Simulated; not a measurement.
**BIr: the effect of functional**

BIr:

```
Ir B
1.0
     3.06226    0.00000    0.00000
    -1.53113    2.65199    0.00000
     0.00000    0.00000    2.72087
Ir B
1 1
Cartesian
  1.5311 0.8840 0.0000
  0.0000 0.0000 1.3604
```

The cell comes from a database or a generator and needn't be the stable form of this composition.

The cell isn't the ideal one: volume scaled by 1.02.

Alike in all runs:

* Program: an electronic-structure code
* Task: single point
* Potentials or basis: all-electron LAPW, scalar-relativistic
* Basis error allowed: 0.001 eV/atom
* k mesh: 10 × 10 × 10
* Occupations: fermi-dirac, width 0.05 eV
* Spin: no spin polarisation

```tsv
functional	cutoff	pressure (GPa)
LDA	294 eV (chosen from the basis error)	-16.4
PBEsol	292 eV (chosen from the basis error)	-11.4
r2SCAN	292 eV (chosen from the basis error)	?
```

Task: What does the run with functional r2SCAN give?

Result: Pressure -8.1 GPa.

Time and hardware: 3 timed runs behind this (inputs of 2 atoms) needed 20 to 25 s of wall time each, on one thread of Intel Xeon Platinum 8259CL (Skylake/Cascade Lake). The hosts were shared with other jobs. The program was a development build.
